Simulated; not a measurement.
# SrCrO3: single points about a listed cell

How do energy, forces, pressure and gap of SrCrO3 change under further strains and shifts? Each case is one self-consistent run.

Method: DFT r2SCAN, scalar-relativistic, plane waves, PAW.

### 1 The starting structure

Symmetry: Pm-3m, No. 221, cubic system. Conventional cell: a = 3.893 Å, b = 3.893 Å, c = 3.893 Å, α = 90.00°, β = 90.00°, γ = 90.00°. Sr (site symmetry m-3m) is surrounded by 12 O at 2.75 Å. Cr (site symmetry m-3m) has 6 O at 1.95 Å as nearest neighbours. Around O (site symmetry 4/mmm) lie 2 Cr at 1.95 Å and 4 Sr at 2.75 Å.

Structure file:

```
Sr Cr O
1.0
     3.89320    0.00000    0.00000
     0.00000    3.89320    0.00000
     0.00000    0.00000    3.89320
Sr Cr O
1 1 3
Direct
  0.50000 0.50000 0.50000
  0.00000 0.00000 0.00000
  0.50000 0.00000 0.00000
  0.00000 0.50000 0.00000
  0.00000 0.00000 0.50000
```

The structure comes from the Materials Project (structure only).

### 2 Probe: one point at the start

input.yaml reads:

```yaml
crystal:
  lattice:
    - [3.893204, 0.0, 0.0]
    - [0.0, 3.893204, 0.0]
    - [0.0, 0.0, 3.893204]
  atoms:
    - { symbol: Sr, position: [0.5, 0.5, 0.5] }
    - { symbol: Cr, position: [0.0, 0.0, 0.0], spin: 3.0 }
    - { symbol: O, position: [0.5, 0.0, 0.0] }
    - { symbol: O, position: [0.0, 0.5, 0.0] }
    - { symbol: O, position: [0.0, 0.0, 0.5] }
basis:
  ecutwfc: 500
kpoints:
  mp_grid: { grid: [6, 6, 6] }
hamiltonian:
  xc: r2scan
scf:
  occupations: { method: gaussian, width: 0.1 }
  lower_state_search: "off"
output:
  forces: true
  stress: true
  eigenvalues: true
  populations: true
magnetization:
  spin_polarized: true
```

The run is started by

```console
> dft run input.yaml --threads 1 --pin off --max-ram 2560MiB --backend cpu --events-out ev --progress --plain --runs-dir out
```

The program printed, cut to the lines that bear on the results:

```text
Warning: RAYON_NUM_THREADS=1 ignored (pool sized by the plan → 1); use --threads N
[...]
Pseudopotentials: kind: paw
Pseudopotential: Sr, paw, valence charge 10, recommended cutoff 500 eV (meta_gga), Sr.paw
Pseudopotential: Cr, paw, valence charge 14, recommended cutoff 500 eV (meta_gga), Cr.paw
Pseudopotential: O, paw, valence charge 6, recommended cutoff 500 eV (meta_gga), O.paw
Functional definition: r2SCAN
[...]
Crystal: 5 atoms, lattice volume = 59.009 Å³
Basis set: ecut = 500 eV, 1503 PW (Γ), exchange–correlation on 120×120×120 points (64 copies of the dense FFT grid, shifted against one another)
Bands: 28, of which v1, the nominal top of the filled ones, is band 21 counted from 1 (20 counted from 0)
Symmetry: 48 space group operations
Space group: Pm-3m (ITA 221), of the structure as read, at distance tolerance 3.9e-5 Å
Magnetic group: BNS 221.92 (UNI 1594), of the structure as read, at distance tolerance 3.9e-5 Å
k-points: 20 of 216
[...]
Starting moments: Σ|m| = 3 μB on 1 of 5 sites
[...]
SCF iter   1: F=-8642.771611 eV  HF=-8650.078513 eV  |F-HF|=7.31e0  |Δ(HF+E_count)|=         —  Δρ=7.63e-2 (↑7.63e-2 ↓4.16e-2)  dr2=9.54e0  dr2_τ=1.50e-1  dr2_m=3.60e-1  M=2.000 μB ∫|m|=2.219 μB  β_m=0.30  ethr=3.10e-3  ⟨swp⟩=7.2  Hψ=5631  notcnv=0
[...]
spin=Collinear: Kerker preconditioning applied to the charge; magnetization (m = ρ↑ − ρ↓) channel mixes plain (no charge-response kernel on spin).
[...]
SCF converged after 16 iterations
Magnetization: 2.0000 μB (22.0000 up, 20.0000 down)
Absolute magnetization: 2.1901 μB (∫|ρ↑−ρ↓|, with the PAW one-centre terms)
Spin contamination: 0.0850 ħ² per cell (⟨S²⟩ above its minimum at these occupations)
Per-site moments (μB) at R_I (Å): [(-0.00046585372036106796, 1.135575766438819), (1.7548369799253567, 0.802973325), (-0.023220220396587728, 0.802973325), (-0.02322022039658725, 0.802973325), (-0.023220220396587322, 0.802973325)]
Free energy (F): -8648.982512 eV
[...]
E sigma→0 (E₀):  -8648.974522 eV
Entropy (-TS):   -0.015981 eV (-3.196 meV/atom)
Fermi energy:    10.161370 eV
[...]
--- Forces (eV/Å), atoms counted from 1 ---
  atom   1  Sr     0.00000000    -0.00000000     0.00000000
  atom   2  Cr    -0.00000000    -0.00000000    -0.00000000
  atom   3  O     -0.00000000    -0.00000000    -0.00000000
  atom   4  O      0.00000000     0.00000000    -0.00000000
  atom   5  O      0.00000000    -0.00000000     0.00000000
[...]
--- Stress (GPa, compression-positive) ---
      -10.158250      -0.000000       0.000000
        0.000000     -10.158250       0.000000
       -0.000000       0.000000     -10.158250
  P = ⅓ Tr σ = -10.1583 GPa (-101.583 kbar)
--- Band table (eV; the first three rows and the last of 40) ---
[... band rows left out ...]
[...]
--- Löwdin populations: 5 sites ---
  site symbol       q [e]    m [muB]
     0     Sr      8.2427     0.0143
     1     Cr     12.7214     2.0085
     2      O      6.8969    -0.0249
     3      O      6.8969    -0.0249
     4      O      6.8969    -0.0249
  spilling = 0.008219 (of n_electrons = 42.000000)
```

Run time: 8.1 s. Hardware: 1 thread of Intel Xeon 6975P-C (Granite Rapids), shared host; peak memory 0.53 GiB.

Per atom:

```csv
atom,moment in the atom's sphere (μB),Löwdin electrons
Sr1,0.00,8.24
Cr2,1.75,12.72
O3,-0.02,6.90
O4,-0.02,6.90
O5,-0.02,6.90
```

The Löwdin counts miss 0.35 of the 42 electrons, which the atomic orbitals do not span, so they are no charges.

Read-out: pressure -10.2 GPa, largest force 0.00 eV/Å, gap on this mesh none (metal). By this gap the next run takes a mesh of 10×10×10.

### 3 Reference: the cell as listed

input.yaml reads:

```yaml
crystal:
  lattice:
    - [3.893204, 0.0, 0.0]
    - [0.0, 3.893204, 0.0]
    - [0.0, 0.0, 3.893204]
  atoms:
    - { symbol: Sr, position: [0.5, 0.5, 0.5] }
    - { symbol: Cr, position: [0.0, 0.0, 0.0], spin: 1.93 }
    - { symbol: O, position: [0.5, 0.0, 0.0] }
    - { symbol: O, position: [0.0, 0.5, 0.0] }
    - { symbol: O, position: [0.0, 0.0, 0.5] }
basis:
  ecutwfc: 500
kpoints:
  mp_grid: { grid: [10, 10, 10] }
hamiltonian:
  xc: r2scan
scf:
  occupations: { method: gaussian, width: 0.1 }
output:
  forces: true
  stress: true
  eigenvalues: true
  populations: true
  write_density: true
  write_potential: true
  elf: true
  volumetric_format: npy
magnetization:
  spin_polarized: true
```

The run is started by

```console
> dft run input.yaml --threads 1 --pin off --max-ram 2560MiB --backend cpu --events-out ev --progress --plain --runs-dir out
```

The program printed, cut to the lines that bear on the results:

```text
Warning: RAYON_NUM_THREADS=1 ignored (pool sized by the plan → 1); use --threads N
[...]
[... 5 set-up lines as earlier in the session ...]
[...]
Crystal: 5 atoms, lattice volume = 59.009 Å³
Basis set: ecut = 500 eV, 1503 PW (Γ), exchange–correlation on 120×120×120 points (64 copies of the dense FFT grid, shifted against one another)
Bands: 27, of which v1, the nominal top of the filled ones, is band 21 counted from 1 (20 counted from 0)
[... 2 set-up lines as earlier in the session ...]
[...]
Free energy (F): -8648.983127 eV
[...]
E sigma→0 (E₀):  -8648.969964 eV
Entropy (-TS):   -0.026324 eV (-5.265 meV/atom)
Fermi energy:    10.191536 eV
[...]
--- Forces (eV/Å), atoms counted from 1 ---
  atom   1  Sr     0.00000000    -0.00000000    -0.00000000
  atom   2  Cr    -0.00000000     0.00000000     0.00000000
  atom   3  O     -0.00000000    -0.00000000     0.00000000
  atom   4  O      0.00000000     0.00000000     0.00000000
  atom   5  O      0.00000000     0.00000000     0.00000000
[...]
--- Stress (GPa, compression-positive) ---
      -10.037026       0.000000      -0.000000
        0.000000     -10.037026       0.000000
        0.000000       0.000000     -10.037026
  P = ⅓ Tr σ = -10.0370 GPa (-100.370 kbar)
--- Band table (eV; the first three rows and the last of 112) ---
[... band rows left out ...]
[...]
--- Löwdin populations: 5 sites ---
  site symbol       q [e]    m [muB]
     0     Sr      8.2442     0.0158
     1     Cr     12.7195     2.0162
     2      O      6.8969    -0.0283
     3      O      6.8969    -0.0283
     4      O      6.8969    -0.0283
  spilling = 0.008225 (of n_electrons = 42.000000)
```

Wall time 22 s (1 thread of Intel Xeon 6975P-C (Granite Rapids), shared host); peak memory 0.63 GiB.

Site by site:

```csv
atom,moment in the atom's sphere (μB),Löwdin electrons
Sr1,0.00,8.24
Cr2,1.76,12.72
O3,-0.03,6.90
O4,-0.03,6.90
O5,-0.03,6.90
```

The Löwdin counts miss 0.35 of the 42 electrons, which the atomic orbitals do not span, so they are no charges.

Density in a lattice plane of the grid's cell (edges 3.89 and 3.89 Å, at 0.000 of the third edge), which holds Cr and O.

Ten even steps from '0' (0.03 e/Å³) to '9' (22.58 e/Å³):
```
874210000122322100001247
432100000011211000000123
111000000000000000000011
000000000000000000000000
000000000000000000000000
000000000000000000000000
000000000000000000000000
111000000000000000000011
222100000000000000000122
332100000000000000000123
222100000000000000000122
111000000000000000000011
000000000000000000000000
000000000000000000000000
000000000000000000000000
000000000000000000000000
111000000000000000000011
432100000011211000000123
874210000122322100001247
985310000123332100001358
```
Columns run along the first of these edges and rows up along the second, over one cell in 24 and 20 even steps from the bottom left corner. Atoms in the plane (fractional): Cr at (0.00, 0.00), O at (0.50, 0.00), O at (0.00, 0.50).

ELF in the same plane.

Values, 12 rows by 12 columns:
```
0.88 0.80 0.37 0.18 0.74 0.76 0.63 0.76 0.74 0.18 0.37 0.80
0.43 0.37 0.16 0.13 0.58 0.79 0.82 0.79 0.58 0.13 0.16 0.37
0.20 0.18 0.13 0.08 0.22 0.53 0.66 0.53 0.22 0.08 0.13 0.18
0.76 0.74 0.58 0.22 0.07 0.12 0.20 0.12 0.07 0.22 0.58 0.74
0.60 0.76 0.79 0.53 0.12 0.03 0.03 0.03 0.12 0.53 0.79 0.76
0.20 0.63 0.82 0.66 0.20 0.03 0.02 0.03 0.20 0.66 0.82 0.63
0.60 0.76 0.79 0.53 0.12 0.03 0.03 0.03 0.12 0.53 0.79 0.76
0.76 0.74 0.58 0.22 0.07 0.12 0.20 0.12 0.07 0.22 0.58 0.74
0.20 0.18 0.13 0.08 0.22 0.53 0.66 0.53 0.22 0.08 0.13 0.18
0.43 0.37 0.16 0.13 0.58 0.79 0.82 0.79 0.58 0.13 0.16 0.37
0.88 0.80 0.37 0.18 0.74 0.76 0.63 0.76 0.74 0.18 0.37 0.80
0.96 0.88 0.43 0.20 0.76 0.60 0.20 0.60 0.76 0.20 0.43 0.88
```
Columns run along the first of these edges and rows up along the second, over one cell in 12 and 12 even steps from the bottom left corner. Atoms in the plane (fractional): Cr at (0.00, 0.00), O at (0.50, 0.00), O at (0.00, 0.50).

Both are smooth fields of the valence electrons: close to the nuclei they are not physical.

Spin density (up less down) in a lattice plane of the grid's cell (edges 3.89 and 3.89 Å, at 0.000 of the third edge), which holds Cr and O.

Ten even steps from '0' (-0.11 e/Å³) to '9' (3.55 e/Å³):
```
764200000000000000000246
333210000000000000001233
011100000000000000000111
000000000000000000000000
000000000000000000000000
000000000000000000000000
000000000000000000000000
000000000000000000000000
000000000000000000000000
000000000000000000000000
000000000000000000000000
000000000000000000000000
000000000000000000000000
000000000000000000000000
000000000000000000000000
000000000000000000000000
011100000000000000000111
333210000000000000001233
764200000000000000000246
985200000000000000000258
```
Columns run along the first of these edges and rows up along the second, over one cell in 24 and 20 even steps from the bottom left corner. Atoms in the plane (fractional): Cr at (0.00, 0.00), O at (0.50, 0.00), O at (0.00, 0.50).

The highest ELF values outside the cores: 0.84 in the shell around O, 0.6 Å from O.

### 4 A distortion that keeps the symmetry

Against the listed cell: strain xx, yy, zz, yz, xz, xy = +0.2, +0.2, +0.2, +0.0, +0.0, +0.0 %.

input.yaml reads:

```yaml
crystal:
  lattice:
    - [3.9011072041, 0.0, 0.0]
    - [0.0, 3.9011072041, 0.0]
    - [0.0, 0.0, 3.9011072041]
  atoms:
    - { symbol: Sr, position: [0.5, 0.5, 0.5] }
    - { symbol: Cr, position: [0.0, 0.0, 0.0], spin: 1.94 }
    - { symbol: O, position: [0.5, 0.0, 0.0] }
    - { symbol: O, position: [0.0, 0.5, 0.0] }
    - { symbol: O, position: [0.0, 0.0, 0.5] }
basis:
  ecutwfc: 500
kpoints:
  mp_grid: { grid: [10, 10, 10] }
hamiltonian:
  xc: r2scan
scf:
  occupations: { method: gaussian, width: 0.1 }
output:
  forces: true
  stress: true
  eigenvalues: true
  populations: true
magnetization:
  spin_polarized: true
```

The run is started by

```console
> dft run input.yaml --threads 1 --pin off --max-ram 2560MiB --backend cpu --events-out ev --progress --plain --runs-dir out
```

The program printed, cut to the lines that bear on the results:

```text
Warning: RAYON_NUM_THREADS=1 ignored (pool sized by the plan → 1); use --threads N
[...]
[... 5 set-up lines as earlier in the session ...]
[...]
Crystal: 5 atoms, lattice volume = 59.370 Å³
Basis set: ecut = 500 eV, 1503 PW (Γ), exchange–correlation on 120×120×120 points (64 copies of the dense FFT grid, shifted against one another)
Bands: 27, of which v1, the nominal top of the filled ones, is band 21 counted from 1 (20 counted from 0)
[... 2 set-up lines as earlier in the session ...]
[...]
Free energy (F): -8648.959589 eV
[...]
E sigma→0 (E₀):  -8648.946345 eV
Entropy (-TS):   -0.026487 eV (-5.297 meV/atom)
Fermi energy:    10.084917 eV
[...]
--- Forces (eV/Å), atoms counted from 1 ---
  atom   1  Sr     0.00000000     0.00000000     0.00000000
  atom   2  Cr    -0.00000000    -0.00000000    -0.00000000
  atom   3  O     -0.00000000    -0.00000000     0.00000000
  atom   4  O      0.00000000     0.00000000     0.00000000
  atom   5  O      0.00000000    -0.00000000     0.00000000
[...]
--- Stress (GPa, compression-positive) ---
      -10.898671       0.000000       0.000000
        0.000000     -10.898671       0.000000
       -0.000000       0.000000     -10.898671
  P = ⅓ Tr σ = -10.8987 GPa (-108.987 kbar)
--- Band table (eV; the first three rows and the last of 112) ---
[... band rows left out ...]
[...]
--- Löwdin populations: 5 sites ---
  site symbol       q [e]    m [muB]
     0     Sr      8.2451     0.0160
     1     Cr     12.7177     2.0233
     2      O      6.8973    -0.0308
     3      O      6.8973    -0.0308
     4      O      6.8973    -0.0308
  spilling = 0.008226 (of n_electrons = 42.000000)
```

Run time: 20 s. Hardware: 1 thread of Intel Xeon 6975P-C (Granite Rapids), shared host; peak memory 0.64 GiB.

By site:

```csv
atom,moment in the atom's sphere (μB),Löwdin electrons
Sr1,0.00,8.25
Cr2,1.77,12.72
O3,-0.03,6.90
O4,-0.03,6.90
O5,-0.03,6.90
```

The Löwdin counts miss 0.35 of the 42 electrons, which the atomic orbitals do not span, so they are no charges.

(Continued in part 2 of 2.)
